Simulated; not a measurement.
# CuC2H6S (doublet): from a generated start to a stationary point

Where does this start of CuC2H6S (doublet) end when it is relaxed?

Computed with an electronic-structure code, Gaussian basis. Level: UKS PBE0/def2-SVP.

2 further runs of the same task are left out: 2 that didn't finish.

## (1) The starting structure

10 atoms, charge 0, spin multiplicity 2.

Atoms are counted from 1 here; the program's logs count them from 0.

Bond lengths: Cu1–S2 2.154 Å, S2–C3 1.826 Å, S2–C4 1.826 Å, C3–H5 1.085 Å, C3–H6 1.087 Å, C3–H7 1.085 Å, C4–H8 1.085 Å, C4–H9 1.087 Å, C4–H10 1.085 Å. Angles: Cu1–S2–C3 102.5°, Cu1–S2–C4 102.9°, C3–S2–C4 98.4°, S2–C3–H5 107.1°, S2–C3–H6 108.4°, S2–C3–H7 110.1°, H5–C3–H6 110.0°, H5–C3–H7 110.1°, H6–C3–H7 111.0°, S2–C4–H8 110.2°, S2–C4–H9 108.4°, S2–C4–H10 107.1°, H8–C4–H9 111.0°, H8–C4–H10 110.1°, H9–C4–H10 110.0°.

Coordinates:

```
atom     x (Å)     y (Å)     z (Å)
 Cu1   0.19728  -0.65054   0.39393
  S2  -0.78875   0.20798  -1.31758
  C3   0.58262   1.04370  -2.18622
  C4  -1.60166   1.68703  -0.61927
  H5   1.20297   0.26850  -2.62321
  H6   0.16245   1.66941  -2.96905
  H7   1.16262   1.63463  -1.48537
  H8  -0.90882   2.23018   0.01452
  H9  -1.94744   2.30859  -1.44076
 H10  -2.44759   1.33965  -0.03569
```

The start is a generated structure. Sticks and bond lists go by distance. 

## (2) The run

Contents of in.yaml:

```yaml
crystal:
  periodic: [false, false, false]
  atoms:
    - {symbol: Cu, position_ang: [0.197280, -0.650540, 0.393930]}
    - {symbol: S, position_ang: [-0.788750, 0.207980, -1.317580]}
    - {symbol: C, position_ang: [0.582620, 1.043700, -2.186220]}
    - {symbol: C, position_ang: [-1.601660, 1.687030, -0.619270]}
    - {symbol: H, position_ang: [1.202970, 0.268500, -2.623210]}
    - {symbol: H, position_ang: [0.162450, 1.669410, -2.969050]}
    - {symbol: H, position_ang: [1.162620, 1.634630, -1.485370]}
    - {symbol: H, position_ang: [-0.908820, 2.230180, 0.014520]}
    - {symbol: H, position_ang: [-1.947440, 2.308590, -1.440760]}
    - {symbol: H, position_ang: [-2.447590, 1.339650, -0.035690]}
basis:
  gaussian: {orbitals: def2-SVP}
magnetization: {spin_polarized: true, initial_magnetization: 1}
hamiltonian: {xc: pbe0}
relax: {f_tol: 0.01, max_steps: 150}
```

Command:

```sh
> dft run in.yaml --threads 1 --pin off --events-out ev --progress --plain --max-ram 16896MiB --backend cuda --devices 0, --max-vram 18GiB
```

Output:

```text
Functional definition: PBE0
  name "PBE0"
  cite "Adamo & Barone, J. Chem. Phys. 110, 6158 (1999) doi:10.1063/1.478522"
  cite "Perdew, Burke & Ernzerhof, Phys. Rev. Lett. 77, 3865 (1996) doi:10.1103/PhysRevLett.77.3865"
  parent pbe
  parameter a = 0.25
  parameter kappa = 0.804
  parameter beta = 0.06672455060314922
  exchange = (1 - a)*pbe_x(kappa = kappa, mu = beta*pi^2/3) + a*exact_x
  correlation = pbe_c(beta = beta)
1215 factors; integrals over basis functions are off by at most 2.1e-4 eV
mean field evaluation 1: about -57614.6699 eV, gradient 4.5e1 eV
mean field evaluation 2: about -57489.6720 eV, gradient 2.2e2 eV
mean field evaluation 4: about -57622.0616 eV, gradient 1.1e1 eV
mean field evaluation 8: about -57622.5380 eV, gradient 4.3e-1 eV
mean field evaluation 16: about -57622.5394 eV, gradient 2.7e-4 eV
mean field -57622.53935746 eV, -2117.5892634268 hartree, gradient 2.8e-5 eV, S^2 0.751779; 0 other end points of the search recorded, 0 dependent functions left out
the calculation of the forces begins
reference -57622.53940151 eV, -2117.5892650456 hartree; 32, 31 occupied and 75, 76 virtual orbitals, 1215 factors
relax step   1: F+E_penalty+E_count = -57622.53935746 eV  Δ(F+E_penalty+E_count) = +0.000e0 eV  max|allowed force component| = 9.202e-1 eV/Å  Δτ_max = 0.0000 Å  (36 SCF iters, accepted)
these checks for a lower state are left out or cut short: starts, cluster_reference, orbital_swaps, neighbouring_geometries, increment
1215 factors; integrals over basis functions are off by at most 2.1e-4 eV
mean field -57622.61947237 eV, -2117.5922075953 hartree, gradient 2.8e-5 eV, S^2 0.751750; 0 other end points of the search recorded, 0 dependent functions left out
the calculation of the forces begins
reference -57622.61951637 eV, -2117.5922092123 hartree; 32, 31 occupied and 75, 76 virtual orbitals, 1215 factors
relax step   2: F+E_penalty+E_count = -57622.61947237 eV  Δ(F+E_penalty+E_count) = -8.011e-2 eV  max|allowed force component| = 5.589e-1 eV/Å  Δτ_max = 0.0520 Å  (39 SCF iters, accepted)
these checks for a lower state are left out or cut short: starts, cluster_reference, orbital_swaps, neighbouring_geometries, increment
1215 factors; integrals over basis functions are off by at most 2.1e-4 eV
mean field evaluation 32: about -57622.6608 eV, gradient 7.7e-4 eV
mean field -57622.66084498 eV, -2117.5937280106 hartree, gradient 1.7e-5 eV, S^2 0.751690; 0 other end points of the search recorded, 0 dependent functions left out
the calculation of the forces begins
reference -57622.66088884 eV, -2117.5937296226 hartree; 32, 31 occupied and 75, 76 virtual orbitals, 1215 factors
relax step   3: F+E_penalty+E_count = -57622.66084498 eV  Δ(F+E_penalty+E_count) = -4.137e-2 eV  max|allowed force component| = 2.483e-1 eV/Å  Δτ_max = 0.0550 Å  (39 SCF iters, accepted)
these checks for a lower state are left out or cut short: starts, cluster_reference, orbital_swaps, neighbouring_geometries, increment
1215 factors; integrals over basis functions are off by at most 2.1e-4 eV
mean field -57622.66641335 eV, -2117.5939326443 hartree, gradient 2.5e-5 eV, S^2 0.751666; 0 other end points of the search recorded, 0 dependent functions left out
the calculation of the forces begins
reference -57622.66645733 eV, -2117.5939342607 hartree; 32, 31 occupied and 75, 76 virtual orbitals, 1215 factors
relax step   4: F+E_penalty+E_count = -57622.66641335 eV  Δ(F+E_penalty+E_count) = -5.568e-3 eV  max|allowed force component| = 1.060e-1 eV/Å  Δτ_max = 0.0351 Å  (40 SCF iters, accepted)
these checks for a lower state are left out or cut short: starts, cluster_reference, orbital_swaps, neighbouring_geometries, increment
1215 factors; integrals over basis functions are off by at most 2.1e-4 eV
mean field -57622.66737041 eV, -2117.5939678158 hartree, gradient 1.3e-5 eV, S^2 0.751657; 0 other end points of the search recorded, 0 dependent functions left out
the calculation of the forces begins
reference -57622.66741439 eV, -2117.5939694321 hartree; 32, 31 occupied and 75, 76 virtual orbitals, 1215 factors
relax step   5: F+E_penalty+E_count = -57622.66737041 eV  Δ(F+E_penalty+E_count) = -9.571e-4 eV  max|allowed force component| = 1.725e-2 eV/Å  Δτ_max = 0.0126 Å  (34 SCF iters, accepted)
these checks for a lower state are left out or cut short: starts, cluster_reference, orbital_swaps, neighbouring_geometries, increment
1215 factors; integrals over basis functions are off by at most 2.1e-4 eV
mean field -57622.66754783 eV, -2117.5939743359 hartree, gradient 9.4e-6 eV, S^2 0.751657; 0 other end points of the search recorded, 0 dependent functions left out
the calculation of the forces begins
reference -57622.66759188 eV, -2117.5939759545 hartree; 32, 31 occupied and 75, 76 virtual orbitals, 1215 factors
relax step   6: F+E_penalty+E_count = -57622.66754783 eV  Δ(F+E_penalty+E_count) = -1.774e-4 eV  max|allowed force component| = 7.535e-3 eV/Å  Δτ_max = 0.0161 Å  (34 SCF iters, accepted)
1215 factors; integrals over basis functions are off by at most 2.1e-4 eV
mean field evaluation 64: about -57622.6661 eV, gradient 4.6e-1 eV
mean field -57622.66754783 eV, -2117.5939743359 hartree, gradient 9.4e-6 eV, S^2 0.751657; 1 other end points of the search recorded, 0 dependent functions left out
the calculation of the forces begins
reference -57622.66759188 eV, -2117.5939759545 hartree; 32, 31 occupied and 75, 76 virtual orbitals, 1215 factors
Total energy: -57622.66759188 eV, -2117.5939759545 hartree
Atom 0 at     0.251010    -0.676695     0.496145 Å, force     0.001392     0.000377     0.001797 eV/Å
Atom 1 at    -0.821073     0.254388    -1.384603 Å, force     0.001066     0.000059     0.001088 eV/Å
Atom 2 at     0.580327     1.042519    -2.205950 Å, force     0.004135    -0.001294    -0.006892 eV/Å
Atom 3 at    -1.620293     1.687782    -0.632106 Å, force    -0.007535     0.002921     0.001837 eV/Å
Atom 4 at     1.191588     0.234380    -2.630478 Å, force     0.000765     0.001382    -0.000975 eV/Å
Atom 5 at     0.234182     1.698936    -3.017434 Å, force    -0.001406     0.000511     0.001614 eV/Å
Atom 6 at     1.188696     1.608563    -1.485858 Å, force    -0.000903    -0.002054     0.001984 eV/Å
Atom 7 at    -0.920754     2.227725     0.022242 Å, force     0.001212    -0.002941     0.000412 eV/Å
Atom 8 at    -2.019502     2.359077    -1.406194 Å, force     0.002043    -0.000623    -0.000677 eV/Å
Atom 9 at    -2.450500     1.302455    -0.024465 Å, force    -0.000769     0.001662    -0.000186 eV/Å
Dipole moment:    -0.184732     0.641247    -0.521208 e Å
```

Run time: 12 s. Hardware: 1 × NVIDIA H100 80GB HBM3 with 1 thread of AMD EPYC 7R13 (Zen 3), shared host; peak host memory 5.9 GiB.

Step by step:

```
step  energy from step 1 (eV)  largest force component (eV/Å)
   1                   0.0000                          0.9202
   2                  -0.0801                          0.5589
   3                  -0.1215                          0.2483
   4                  -0.1271                          0.1060
   5                  -0.1280                          0.0173
   6                  -0.1282                          0.0075
```

Distances of close pairs at the start and the end, largest changes first:

```
  bond  before (Å)  after (Å)  change (Å)
Cu1–S2       2.154      2.357      +0.203
 S2–C4       1.826      1.805      -0.021
 S2–C3       1.826      1.805      -0.020
 C4–H8       1.085      1.100      +0.015
 C3–H7       1.085      1.100      +0.015
 C3–H5       1.085      1.099      +0.014
C4–H10       1.085      1.099      +0.014
 C4–H9       1.087      1.100      +0.013
```

Mulliken charges at the end point, from the report:

```
atom  value (e)
 Cu1      -0.19
  S2      -0.09
  C3      -0.15
  C4      -0.15
  H5       0.11
  H6       0.09
  H7       0.09
  H8       0.09
  H9       0.09
 H10       0.11
```

At the end: Bond lengths: Cu1–S2 2.357 Å, S2–C3 1.805 Å, S2–C4 1.805 Å, C3–H5 1.099 Å, C3–H6 1.100 Å, C3–H7 1.100 Å, C4–H8 1.100 Å, C4–H9 1.100 Å, C4–H10 1.099 Å. Angles: Cu1–S2–C3 100.5°, Cu1–S2–C4 100.5°, C3–S2–C4 100.8°, S2–C3–H5 106.7°, S2–C3–H6 110.6°, S2–C3–H7 110.9°, H5–C3–H6 109.2°, H5–C3–H7 108.9°, H6–C3–H7 110.5°, S2–C4–H8 110.9°, S2–C4–H9 110.6°, S2–C4–H10 106.7°, H8–C4–H9 110.5°, H8–C4–H10 108.9°, H9–C4–H10 109.2°.

## (3) Results

```
                  quantity           value
                     steps               6
             energy gained        0.128 eV
shift from the start (rms)         0.067 Å
              total energy  -57622.6676 eV
             dipole moment          4.07 D
                      ⟨S²⟩           0.752
```

The bonds of the start are those of the end. Cu1–S2 went from 2.154 to 2.357 Å. No vibrations were run, so this is a stationary point, not a proven minimum, and this spin need not be the ground state's.
